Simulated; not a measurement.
# Se (Selenium): phonon spectrum, part 2 of 2

This session takes Se (Selenium) and sets out to relax to small forces and stress and compute the phonon dispersion and the harmonic thermodynamics.

DFT PBE+D3(BJ), scalar-relativistic, plane waves, PAW. Earlier steps stand in the parts before.

## 3. Phonon dispersion

The input, input.yaml:

```yaml
crystal:
  lattice:
    - [5.4336932304, 3.1371442493, 1.4766794243]
    - [-5.4336932304, 3.1371442493, 1.4766794243]
    - [0.0, -6.2742884986, 1.4766794244]
  atoms:
    - { symbol: Se, position: [0.3037946971, 0.1690277613, 0.9159863737] }
    - { symbol: Se, position: [0.9159863737, 0.3037946971, 0.1690277613] }
    - { symbol: Se, position: [0.1690277613, 0.9159863737, 0.3037946971] }
    - { symbol: Se, position: [0.6962053029, 0.8309722387, 0.0840136263] }
    - { symbol: Se, position: [0.0840136263, 0.6962053029, 0.8309722387] }
    - { symbol: Se, position: [0.8309722387, 0.0840136263, 0.6962053029] }
basis:
  ecutwfc: 420
kpoints:
  mp_grid: { grid: [9, 9, 9] }
hamiltonian:
  xc: pbe
  dispersion: d3bj
scf:
  occupations: { method: fixed }
output:
  eigenvalues: true
phonons:
  method: dfpt
  dielectric: true
  rigid_motions: translations
  qmesh: [3, 3, 3]
  temperatures: { t_max: 1000, t_step: 100 }
  qpath:
    path:
      - [[0.0, 0.0, 0.0], [0.5, 0.0, 0.0], [0.5, -0.5, 0.5], [0.20359436, -0.79640564, 0.20359436]]
      - [[0.20359436, 0.20359436, 0.20359436], [0.0, 0.0, 0.0], [0.5, -0.5, 0.0]]
    npoints: 8
```

Started as:

```bash
> dft run input.yaml --threads 8 --pin off --max-ram 22528MiB --backend cpu --events-out ev --progress --plain --runs-dir out
```

Output:

```text
Warning: phonons: the dynamical matrix that this run interpolates holds no multipole term above the dipole-dipole one, and a site of this crystal is no centre of inversion, so its interpolated transverse optical and acoustic branches and sound speeds can stay off near Gamma, and the density of states and the thermodynamics with them. What a run solves at a wave vector of phonons.qpoints, Gamma apart, where the deck admits one, is free of this, and under fd what a larger phonons.supercell samples
Warning: RAYON_NUM_THREADS=8 ignored (pool sized by the plan → 8); use --threads N
Engine: dft, x86_64-unknown-linux-gnu
Pseudopotentials: kind: paw
Pseudopotential: Se, paw, valence charge 16, recommended cutoff 420 eV (normal), Se.paw
Functional definition: PBE
  parameter kappa = 0.804
  parameter beta = 0.06672455060314922
  exchange = pbe_x(kappa = kappa, mu = beta*pi^2/3)
  correlation = pbe_c(beta = beta)
Crystal: 6 atoms, lattice volume = 151.031 Å³
Basis set: ecut = 420 eV, 2999 PW (Γ), exchange–correlation on 90×90×90 points (8 copies of the dense FFT grid, shifted against one another)
Bands: 58, of which v1, the nominal top of the filled ones, is band 48 counted from 1 (47 counted from 0)
Symmetry: 6 space group operations
k-points: 365 of 729 (irreducible under 1 space group operation, time reversal used)
Non-local potential: Se, projectors of the file, l = 0: 2, l = 1: 2, l = 2: 3, l = 3: 1
PAW form: soft (Blöchl's): semilocal exchange-correlation on the pseudo side does not see the compensation charge
PAW one-centre angular grid: Se, 590 points (default); XC on 64 Gauss nodes
Initial density: superposition of atomic densities (neutral atoms: chi_scale 0, normalization atom), corrected by the library's trained network
Initial wavefunctions: pseudopotential atomic-orbital guess
Functional: x = pbe(κ = 0.804, μ = 0.2195149727645171), c = pbe(β = 0.06672455060314922)
SCF iter   1: F=—  HF=-32816.178771 eV  |F-HF|=—  |Δ(HF+E_count)|=         —  Δρ=2.05e-3  dr2=3.96e-3  ethr=1.77e-3  ⟨swp⟩=5.0  Hψ=66728  notcnv=0  defer=2801
preconditioner: auto → Resta (q_TF=auto, 2.530 Å⁻¹)  ε∞=4.0  [insulator: Δε(μ)=0.990 eV  Ē_g=10.467 eV  n_scr=42 (ndim 8)  ℏωp=18.1 eV  f_vac=0.067  ε∞_Penn≈4.0]
SCF iter   2: F=—  HF=-32816.178975 eV  |F-HF|=—  |Δ(HF+E_count)|=   2.04e-4  Δρ=1.10e-3  dr2=1.11e-3  ethr=4.13e-6  ⟨swp⟩=2.2  Hψ=29429  notcnv=0  defer=2917
SCF iter   3: F=—  HF=-32816.179608 eV  |F-HF|=—  |Δ(HF+E_count)|=   6.33e-4  Δρ=1.58e-4  dr2=3.47e-5  ethr=1.16e-6  ⟨swp⟩=2.0  Hψ=27036  notcnv=0  defer=2917
SCF iter   4: F=—  HF=-32816.179625 eV  |F-HF|=—  |Δ(HF+E_count)|=   1.72e-5  Δρ=6.17e-5  dr2=6.73e-6  ethr=3.61e-8  ⟨swp⟩=2.0  Hψ=37260  notcnv=0  defer=1438
SCF iter   5: F=—  HF=-32816.179635 eV  |F-HF|=—  |Δ(HF+E_count)|=   1.03e-5  Δρ=1.79e-5  dr2=8.84e-7  ethr=7.01e-9  ⟨swp⟩=2.0  Hψ=26176  notcnv=0  defer=1430
SCF iter   6: F=—  HF=-32816.179636 eV  |F-HF|=—  |Δ(HF+E_count)|=   7.46e-7  Δρ=5.12e-6  dr2=6.89e-8  ethr=9.21e-10  ⟨swp⟩=2.0  Hψ=25177  notcnv=0  defer=1430
SCF iter   7: F=—  HF=-32816.179636 eV  |F-HF|=—  |Δ(HF+E_count)|=   1.09e-7  Δρ=1.43e-6  dr2=5.05e-9  ethr=7.17e-11  ⟨swp⟩=2.0  Hψ=26310  notcnv=0  defer=1430
SCF iter   8: F=—  HF=-32816.179636 eV  |F-HF|=—  |Δ(HF+E_count)|=   1.07e-8  Δρ=3.30e-7  dr2=1.96e-10  ethr=5.26e-12  ⟨swp⟩=2.0  Hψ=27741  notcnv=0  defer=1430
SCF iter   9: F=-32816.179636 eV  HF=-32816.179636 eV  |F-HF|=2.91e-11  |Δ(HF+E_count)|=  5.97e-10  Δρ=7.45e-8  dr2=8.33e-12  ethr=1.00e-12  ⟨swp⟩=12.2  Hψ=124382  notcnv=0
SCF 1 converged in 9 iterations: F = -32816.179636 eV  dr2 = 8.33e-12
NSCF: frozen V_eff on 9 k-points
DFPT response loops at Γ: preconditioner auto → Resta (q_TF=auto, 2.530 Å⁻¹)  ε∞=7.8 (no band partly filled); β = 1.00, the filter's whole step (`scf.mixing.beta` (0.50) is not read by the response loops at its default; to damp them type it under 1.00, their step now; it binds the ground state too); Broyden in place of MSR1
── the response to a field inside a basis, on 10×10×10 k-points: an SCF that follows is theirs, and a resumed run solves both again ──
Bands: 49, of which v1, the nominal top of the filled ones, is band 48 counted from 1 (47 counted from 0)
k-points: 170 of 1000
Initial density: handed on by an earlier stage of this run
Initial wavefunctions: pseudopotential atomic-orbital guess (no wavefunctions were taken with the density)
Eigensolver: Dense (170 Hₖ)
SCF iter   1: F=—  HF=-32816.071159 eV  |F-HF|=—  |Δ(HF+E_count)|=         —  Δρ=2.31e-4  dr2=3.43e-5  ethr=1.00e-1
preconditioner: auto → Resta (q_TF=auto, 2.530 Å⁻¹)  ε∞=6.8  [insulator: Δε(μ)=0.954 eV  Ē_g=7.519 eV  n_scr=42 (ndim 8)  ℏωp=18.1 eV  f_vac=0.064  ε∞_Penn≈6.8]
SCF iter   2: F=—  HF=-32816.071207 eV  |F-HF|=—  |Δ(HF+E_count)|=   4.74e-5  Δρ=1.38e-4  dr2=1.53e-5  ethr=3.57e-8
SCF iter   3: F=—  HF=-32816.071234 eV  |F-HF|=—  |Δ(HF+E_count)|=   2.71e-5  Δρ=1.98e-5  dr2=5.96e-7  ethr=1.59e-8
SCF iter   4: F=-32816.071235 eV  HF=-32816.071235 eV  |F-HF|=1.45e-8  |Δ(HF+E_count)|=   9.05e-7  Δρ=5.60e-6  dr2=3.99e-8  ethr=6.21e-10
SCF 1 converged in 4 iterations: F = -32816.071235 eV  dr2 = 3.99e-8
DFPT response loops at Γ: preconditioner auto → Resta (q_TF=auto, 2.530 Å⁻¹)  ε∞=7.9 (no band partly filled); β = 1.00, the filter's whole step (`scf.mixing.beta` (0.50) is not read by the response loops at its default; to damp them type it under 1.00, their step now; it binds the ground state too); Broyden in place of MSR1
WARN: field response: inside a basis, on 10×10×10 points, no mesh in reach settles it: take ε∞, Z* and everything formed from them with what they may err, as stated (eps_inf_uncertainty, zstar_uncertainty_e), and compare with field_mesh: kpoints on a denser kpoints.mp_grid
WARN: field response: ε∞ stands inside a basis, on 10×10×10 points; the force constants stand on the 9×9×9 k-mesh, whose period is 13.12 times the interband length at k = (0.1111, -0.2222, 0.2222), direct gap 1.048 eV, under 14: take them and everything formed from them as unconverged, and compare with a denser kpoints.mp_grid
NSCF: frozen V_eff on 125 k-points
NSCF: frozen V_eff on 1458 k-points
DFPT response loops at q = (0, 0, 0.3333333333333333) (fractional): preconditioner auto → Resta (q_TF=auto, 2.530 Å⁻¹)  ε∞=7.8 (no band partly filled); β = 1.00, the filter's whole step (`scf.mixing.beta` (0.50) is not read by the response loops at its default; to damp them type it under 1.00, their step now; it binds the ground state too); Broyden in place of MSR1
NSCF: frozen V_eff on 1458 k-points
DFPT response loops at q = (0, 0.3333333333333333, 0.3333333333333333) (fractional): mixed as the last ones told, above
NSCF: frozen V_eff on 1458 k-points
DFPT response loops at q = (0, 0.3333333333333333, -0.33333333333333337) (fractional): mixed as the last ones told, above
NSCF: frozen V_eff on 1458 k-points
DFPT response loops at q = (0.3333333333333333, 0.3333333333333333, 0.3333333333333333) (fractional): mixed as the last ones told, above
NSCF: frozen V_eff on 1458 k-points
DFPT response loops at q = (0.3333333333333333, 0.3333333333333333, -0.33333333333333337) (fractional): mixed as the last ones told, above
SCF converged after 9 iterations
Free energy (F): -32816.179636 eV
Harris-Foulkes:  -32816.179636 eV  (|F-HF|=2.91e-11)
Internal energy: -32816.179636 eV  (E = F + TS)
E sigma→0 (E₀):  -32816.179636 eV
Fermi energy:    7.680131 eV
--- Per-component energies (eV) ---
  E_band       = -2362.389413
  E_kinetic    = 703.810745
  E_local      = -14846.607403  (includes V_loc(G=0)·N_el)
  E_nonlocal   = -3565.867137
  E_hartree    = 7313.543872
  E_xc         = -622.362807
  E_vxc        = -585.112308  (∫ρ·V_xc dr)
  E_paw        = -11472.372538  (= ΣΔE_a)
  E_vpaw       = 1304.302481  (= ΣTr[D̂ρ^β])
  E_aug_tail   = -0.003525  (compensation charges beyond the density's cutoff)
  E_ewald      = -10324.258862
  E_disp       = -2.061981  (pairwise vdW)
  E_smearing   = -0.000000  (= −TS)
  E_closure    = 0.000000  (closes the sum)
  Σ components = -32816.179636   (vs F -32816.179636, Δ=0.00e0)
--- Band table (eV; the first three rows and the last of 365) ---
  k-point 0: bands = ["-40.4586", "-40.4421", "-40.4421", "-40.4181", "-40.4171", "-40.4171", "-40.4059", "-40.4059", "-40.4044", "-40.3918", "-40.3918", "-40.3698", "-40.2360", "-40.2350", "-40.2350", "-40.2343", "-40.2341", "-40.2341", "-40.1796", "-40.1788", "-40.1788", "-40.1778", "-40.1778", "-40.1764", "-40.1497", "-40.1420", "-40.1420", "-40.1291", "-40.1291", "-40.1210", "-8.0676", "-5.9164", "-5.9164", "-4.2161", "-4.2161", "-3.2010", "1.8692", "3.0819", "3.0819", "3.2045", "4.7397", "4.7397", "5.8694", "6.1511", "6.7828", "6.7828", "7.1239", "7.1239", "9.6725", "9.6725", "10.0573", "10.2371", "10.4858", "10.4858", "13.9221", "13.9221", "14.4947", "14.6188"]
  k-point 1: bands = ["-40.4587", "-40.4420", "-40.4419", "-40.4181", "-40.4171", "-40.4170", "-40.4060", "-40.4060", "-40.4043", "-40.3920", "-40.3918", "-40.3697", "-40.2360", "-40.2350", "-40.2350", "-40.2343", "-40.2341", "-40.2341", "-40.1796", "-40.1788", "-40.1788", "-40.1777", "-40.1777", "-40.1764", "-40.1497", "-40.1422", "-40.1419", "-40.1291", "-40.1289", "-40.1212", "-8.0161", "-5.9763", "-5.9294", "-4.2513", "-4.1422", "-3.1692", "1.9078", "2.8192", "2.9748", "3.1935", "4.6767", "4.8738", "5.5653", "6.5061", "6.5725", "6.7072", "7.2596", "7.4461", "9.2086", "9.6099", "9.8999", "10.3733", "10.5130", "10.6958", "13.7478", "14.1040", "14.3932", "14.8023"]
  k-point 2: bands = ["-40.4591", "-40.4419", "-40.4413", "-40.4182", "-40.4172", "-40.4169", "-40.4061", "-40.4060", "-40.4042", "-40.3924", "-40.3918", "-40.3696", "-40.2360", "-40.2351", "-40.2349", "-40.2342", "-40.2341", "-40.2341", "-40.1795", "-40.1790", "-40.1787", "-40.1777", "-40.1775", "-40.1765", "-40.1499", "-40.1425", "-40.1415", "-40.1291", "-40.1283", "-40.1216", "-7.8719", "-6.1279", "-5.9645", "-4.3230", "-3.9614", "-3.1265", "1.9641", "2.4636", "2.8467", "3.1468", "4.2726", "4.9629", "5.2689", "6.5765", "6.6437", "6.9491", "7.3750", "7.4557", "8.9281", "9.4837", "9.6490", "10.3529", "10.5635", "11.1239", "13.6980", "14.4846", "14.5859", "15.1509"]
  k-point 364: bands = ["-40.4599", "-40.4412", "-40.4404", "-40.4183", "-40.4173", "-40.4169", "-40.4064", "-40.4061", "-40.4039", "-40.3929", "-40.3922", "-40.3693", "-40.2359", "-40.2352", "-40.2349", "-40.2343", "-40.2341", "-40.2341", "-40.1795", "-40.1791", "-40.1788", "-40.1775", "-40.1773", "-40.1767", "-40.1503", "-40.1427", "-40.1409", "-40.1289", "-40.1274", "-40.1226", "-7.6168", "-6.5050", "-6.1846", "-4.3536", "-3.7133", "-2.9111", "2.2099", "2.5424", "3.3449", "3.4704", "3.7573", "4.6565", "5.0607", "6.0190", "6.5561", "6.6437", "7.0922", "7.2915", "9.1111", "9.5783", "9.9413", "10.4131", "10.6941", "11.4952", "13.0912", "14.2049", "14.3949", "15.1369"]
--- Phonons (Γ-DFPT): 3 representative perturbations + reference, on 365 of 729 k-points (Σ response iterations 10) ---
  k mesh reduced under 1 symmetry operation, with k and −k counted as one. Each operation leaves every solved perturbation unchanged. A smaller set is not considered because the run solves the response to a homogeneous field
  ASR residual: 6.715e-5 → 0.000e0 eV/Å²; symmetrization residual: 2.671e-6 eV/Å²
  pairwise dispersion correction: d3bj (s6 = 1.0, s8 = 0.7875, a1 = 0.4289, a2_bohr = 4.4407), with the weights of each atom's references fixed at the reference crystal's, and the forces and stress that the weights' published response gives there kept as a pressure on the atom's counted neighbours (hamiltonian.dispersion)
  ASR residual per site (eV/Å²): 6.71e-5 6.71e-5 6.71e-5 6.71e-5 6.71e-5 6.71e-5
  Γ frequencies (cm⁻¹): 0.00 0.00 0.00 89.05 90.91 90.91 99.38 99.38 117.12 117.12 119.22 151.67 184.83 187.98 201.38 201.38 210.41 210.41
  ε∞ (high-frequency dielectric tensor):
       24.064894     0.000000    -0.000000
        0.000000    24.064894    -0.000000
       -0.000000    -0.000000     9.998110
  ε⁰ (static dielectric tensor: ions relaxed, cell fixed):
       33.364677     0.000000    -0.000000
        0.000000    33.364677    -0.000000
       -0.000000    -0.000000    11.098211
  ε⁰ − ε∞ (ionic part):
        9.299783     0.000000    -0.000000
        0.000000     9.299783    -0.000000
       -0.000000    -0.000000     1.100101
  softest optical mode at Γ: 89.05 cm⁻¹; the repairs (sum rule, projections) moved no ω² at Γ by more than (0.78 cm⁻¹)²
  Born effective charges Z* (e; rows j = field, columns β = displacement):
    site 0:
         2.67854    0.77491    1.96141
         0.77491   -2.67854    0.02080
         1.12903    0.17101   -0.00000
    site 1:
        -0.66818   -2.70714   -0.99872
        -2.70714    0.66818    1.68823
        -0.71262    0.89226   -0.00000
    site 2:
        -2.01036    1.93223   -0.96269
         1.93223    2.01036   -1.70903
        -0.41642   -1.06328    0.00000
    site 3:
         2.67854    0.77491    1.96141
         0.77491   -2.67854    0.02080
         1.12903    0.17101   -0.00000
    site 4:
        -0.66818   -2.70714   -0.99872
        -2.70714    0.66818    1.68823
        -0.71262    0.89226   -0.00000
    site 5:
        -2.01036    1.93223   -0.96269
         1.93223    2.01036   -1.70903
        -0.41642   -1.06328    0.00000
  Z* charge neutrality: 1.837e-2 e pre-enforcement
  solved inside a basis spanned on kpoints, on 10×10×10 k-points, which do not settle them: ε∞ is read to err by 2.4e0, Z* by 2.9e-1 e (field_mesh: kpoints solves on kpoints); Z* is corrected for what the basis lacks
  optical modes at Γ without the LO–TO term, one row a degenerate level:
      ω (cm⁻¹)  modes    IR ((D/Å)²/amu)
         89.05      1             0.0000
         90.91      2             0.0000
         99.38      2             0.0000
        117.12      2            10.9130
        119.22      1             0.0000
        151.67      1             0.7743
        184.83      1             1.5114
        187.98      1             0.0000
        201.38      2             0.0000
        210.41      2            23.0884
  optical modes at Γ + LO–TO along q̂ = [1.0000, 0.0000, 0.0000]:
      ω (cm⁻¹)  modes    IR ((D/Å)²/amu)
         89.05      1             0.0000
         90.91      2             0.0000
         99.38      2             0.0000
        117.12      1             5.4565
        119.22      1             0.0000
        127.65      1             3.4741
        151.67      1             0.7743
        184.83      1             1.5114
        187.98      1             0.0000
        201.38      2             0.0000
        210.41      1            11.5442
        227.31      1            13.5265
  optical modes at Γ + LO–TO along q̂ = [0.0000, 1.0000, 0.0000]:
      ω (cm⁻¹)  modes    IR ((D/Å)²/amu)
         89.05      1             0.0000
         90.91      2             0.0000
         99.38      2             0.0000
        117.12      1             5.4565
        119.22      1             0.0000
        127.65      1             3.4741
        151.67      1             0.7743
        184.83      1             1.5114
        187.98      1             0.0000
        201.38      2             0.0000
        210.41      1            11.5442
        227.31      1            13.5265
  optical modes at Γ + LO–TO along q̂ = [0.0000, 0.0000, 1.0000]:
      ω (cm⁻¹)  modes    IR ((D/Å)²/amu)
         89.05      1             0.0000
         90.91      2             0.0000
         99.38      2             0.0000
        117.12      2            10.9130
        119.22      1             0.0000
        154.62      1             0.5225
        187.98      1             0.0000
        191.01      1             1.7632
        201.38      2             0.0000
        210.41      2            23.0884
--- Phonons (arbitrary-q DFPT): 6 irreducible q on the 3×3×3 mesh ---
  q = [0.0000, 0.0000, 0.0000] (star 1, of the zone-centre solve; hermiticity 7.56e-7, symmetrization 2.42e-10): -0.00 -0.00 -0.00 89.05 90.91 90.91 99.38 99.38 117.12 117.12 119.22 151.67 184.83 187.98 201.38 201.38 210.41 210.41
  q = [0.0000, 0.0000, 0.3333] (star 6, 9 solved perturbations on 729 of 729 k-point pairs: no pair is spared here; hermiticity 6.95e-7, symmetrization 5.02e-13): 29.34 40.95 54.91 68.14 73.11 84.52 92.32 105.71 108.75 121.42 127.12 147.30 179.58 195.09 198.67 209.30 216.01 226.12
  q = [0.0000, 0.3333, 0.3333] (star 6, 9 solved perturbations on 729 of 729 k-point pairs: no pair is spared here; hermiticity 4.73e-7, symmetrization 3.96e-13): 44.27 49.71 58.46 62.21 71.72 77.97 90.53 101.60 112.55 113.40 131.82 141.74 178.99 193.22 202.45 207.94 225.46 228.23
  q = [0.0000, 0.3333, -0.3333] (star 6, 9 solved perturbations on 729 of 729 k-point pairs: no pair is spared here; hermiticity 8.39e-7, symmetrization 2.42e-13): 33.60 42.29 60.61 71.97 74.12 77.49 94.78 101.69 106.00 120.02 135.03 141.87 181.52 191.66 201.66 205.91 228.33 231.82
  q = [0.3333, 0.3333, 0.3333] (star 2, 3 solved perturbations on 729 of 729 k-point pairs: no pair is spared here; hermiticity 4.12e-7, symmetrization 9.48e-12): 52.76 52.76 56.58 64.10 78.55 78.55 90.84 90.84 114.89 114.89 130.63 141.23 184.88 195.38 195.38 215.95 215.95 240.85
  q = [0.3333, 0.3333, -0.3333] (star 6, 9 solved perturbations on 729 of 729 k-point pairs: no pair is spared here; hermiticity 4.83e-7, symmetrization 2.78e-13): 40.72 51.30 55.53 67.02 79.60 82.02 92.28 99.78 103.32 109.45 130.84 144.01 185.51 188.19 195.45 217.91 222.41 240.32
  sum rule: each row above includes the acoustic sum rule's correction from the zone centre's row sums; it moved no ω² by more than (0.57 cm⁻¹)²
  mesh force constants: q→R imaginary residual 1.80e-16; ASR residual 6.715e-5 → 0.000e0 eV/Å²; symmetrization residual 6.217e-15 eV/Å²
  interpolated dispersion: 43 rows × 18 modes
  density of states and harmonic sums: on the 15×15×15 q-mesh, interpolated from the force constants of a 3×3×3 supercell (with the dipole–dipole term)
  largest difference from the sums on the solved wave vectors: F 4.02e-2 eV, S 4.97e-5 and C_V 9.49e-6 eV/K
  zero-point energy: 0.142119 eV/cell   skipped modes (ω ≤ 0): 3   left out of the sums: 4.94e-5 of the cell's modes: C_V's classical limit lies that fraction below 3 k_B per atom; for a crystal, a wire or a layer, F and S can be off by more, and a phonons.interpolated_qmesh denser along its periods is the remedy for the sampling
```

It took 61 min on 8 threads of an x86-64 CPU, shared host; peak memory 13 GiB.

From phbands.tsv, interpolated from the 3×3×3 mesh, the frequencies at the labelled points (cm⁻¹; i: imaginary):

```
point                                                       frequencies
    L  34 51 53 63 71 81 87 107 114 121 129 141 179 196 198 209 222 226
    T     52 52 59 73 77 77 98 98 98 98 130 140 188 188 188 226 226 244
   P0   53 53 57 65 65 70 93 93 117 117 127 146 177 198 198 216 216 221
   P2   53 53 57 65 65 70 93 93 117 117 127 146 177 198 198 216 216 221
    F   52 54 61 63 66 77 96 97 112 115 135 137 181 194 201 206 231 235
```

Phonon density of states in bins of 10 cm⁻¹:

(bin centre (cm⁻¹), share of modes (%)): (5, 0.1), (15, 0.5), (25, 1.3), (35, 3.0), (45, 4.6), (55, 5.9), (65, 6.6), (75, 7.0), (85, 5.4), (95, 6.5), (105, 7.8), (115, 5.9), (125, 2.5), (135, 4.6), (145, 4.5), (155, 0.5), (165, 0.0), (175, 1.2), (185, 5.7), (195, 6.7), (205, 6.7), (215, 3.2), (225, 6.5), (235, 2.7), (245, 0.6)

Harmonic thermodynamics from phthermo.tsv, per atom:

```
T (K)  F_vib (meV)  S (k_B)  C_V (k_B)
    0         23.7     0.00       0.00
  100         16.2     2.06       2.24
  200         -9.8     3.82       2.76
  300        -47.9     4.97       2.89
  400        -94.5     5.81       2.94
  500       -147.5     6.46       2.96
  600       -205.6     7.01       2.97
  700       -268.0     7.46       2.98
  800       -334.1     7.86       2.98
  900       -403.4     8.21       2.99
 1000       -475.5     8.53       2.99
```

## 4. What came out

The summary covers parts 1 to 2.

| quantity | value |
| --- | --- |
| highest frequency on the q mesh | 241 cm⁻¹ |
| zero-point energy | 23.7 meV/atom |
| S and C_V at 300 K | 4.97 and 2.89 k_B/atom |

**Reading.** No mode on the 3×3×3 mesh is imaginary. At 300 K the heat capacity has reached 96 % of the Dulong–Petit value, so most modes are already excited.
